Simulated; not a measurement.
**He in [He]: an all-electron calculation**

Wanted: eigenvalues, radial structure and energy terms of neutral helium.

The numbers are computed with a radial shooting solver on a logarithmic mesh, Libxc functionals (non-relativistic Kohn-Sham, B86b exchange with PBE correlation, spin-polarised, spherical densities, point nucleus), except any that are marked as measured or tabulated.

### 1 The system

| Property | Result |
| --- | --- |
| element | helium (Z = 2) |
| charge | 0 |
| electrons | 2 |
| configuration | [He] |

The outer shells:

He
```
1s [↑↓]
```

### 2 Self-consistent calculation

Settings of this run:

```text
Z 2
configuration [He]
relativity non-relativistic
functional b86_mgc,pbe
spin polarised
nucleus point
```

Q: Predict the outcome of this run.

**Answer**, as computed:

```
                        quantity                    value
                    total energy         -2.90282 hartree
exchange-correlation share of it                  36.44 %
                            −T/E                   0.9872
          highest occupied level           1s, -15.843 eV
    most extended occupied level  1s up, <r> = 0.944 bohr
 radius at density 0.001 e/bohr³                2.55 bohr
    maxima of the radial density                        1
         ionisation energy, NIST         24.587 (exp.) eV
```

**Reading.** 1 principal shells are occupied and 1 maxima appear in the radial density. Minus the highest eigenvalue, 15.843 eV, is 64 % of the tabulated ionisation energy (24.587 eV); the potential of a semilocal functional falls off too fast, so its top eigenvalue is too shallow. 

**Sources of the measured values.**

From NIST: ionisation energy of He 24.5874 eV.

The run behind this needed 0.06 s of wall time on one thread (processor not recorded).
